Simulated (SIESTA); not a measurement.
MnCo under changes of volume

One of the cells (11.618 Å³/atom); the others are scaled copies at fixed shape and fractional positions:

```xyz
2
Lattice="2.8536 0.0000 0.0000 0.0000 2.8536 0.0000 0.0000 0.0000 2.8536" Properties=species:S:1:pos:R:3 pbc="T T T"
Co    1.4268    1.4268    1.4268
Mn    0.0000    0.0000    0.0000
```

The cell comes from a database or a generator and needn't be the stable form of this composition.

- Program: SIESTA 5.4.2
- Functional: PBEsol
- Potentials or basis: PseudoDojo 0.4 standard (PBEsol files)
- Basis: DZP (energy shift 0.003 Ry; two zetas on semicore shells)
- Grid cutoff: 800 Ry
- Energy shift: 0.003 Ry
- k mesh: 7 × 7 × 7
- Occupations: fermi-dirac, width 0.05 eV
- Spin: collinear spin, ferromagnetic start
- Starting moments: [2.0, 4.0] μB

```tsv
volume (Å³/atom)	energy over the lowest point (meV/atom)	pressure (GPa)	moment (μB per cell)
10.921	?	?	?
11.154	0.00	-2.1	3.97
11.386	6.57	-6.7	3.98
11.618	19.27	-10.4	4.00
11.851	37.19	-14.2	4.02
12.083	59.83	-17.0	4.04
12.316	86.57	-19.8	4.05
```

Question: What does the run at 10.921 Å³/atom give?

Answer: Energy over the lowest point 0.75 meV/atom; pressure 3.1 GPa; moment 3.97 μB per cell.

Worked out: A Birch-Murnaghan fit of order 3 (a polynomial in V^(-2/3)) to the other rows has its minimum at 11.05 Å³/atom, just outside them, with B0 = V·E''(V) = 240 GPa and B' = 5.2. It gives 0.28 meV/atom at 10.921 Å³/atom, against the run's 0.75, and -dE/dV = 2.8 GPa, against 3.1. A straight line through the other rows of the moment, of slope 0.0738 μB per Å³/atom, extrapolates to 3.95 μB, against the run's 3.97.

Energies are extrapolated to zero smearing.

Caveats: short orbitals over semicore shells can move pressures by several GPa; the basis of atomic orbitals isn't converged, which shifts pressures, moduli and gaps.

Time and hardware: 7 timed runs behind this (PBEsol single point; inputs of 2 atoms) took 2.4 to 2.9 min of wall time each (median 2.6 min), on one thread of Intel Xeon Platinum 8488C (Sapphire Rapids). Launch command of the longest: `siesta < MnCo.fdf > MnCo.out 2>&1`. The hosts were shared with other jobs.
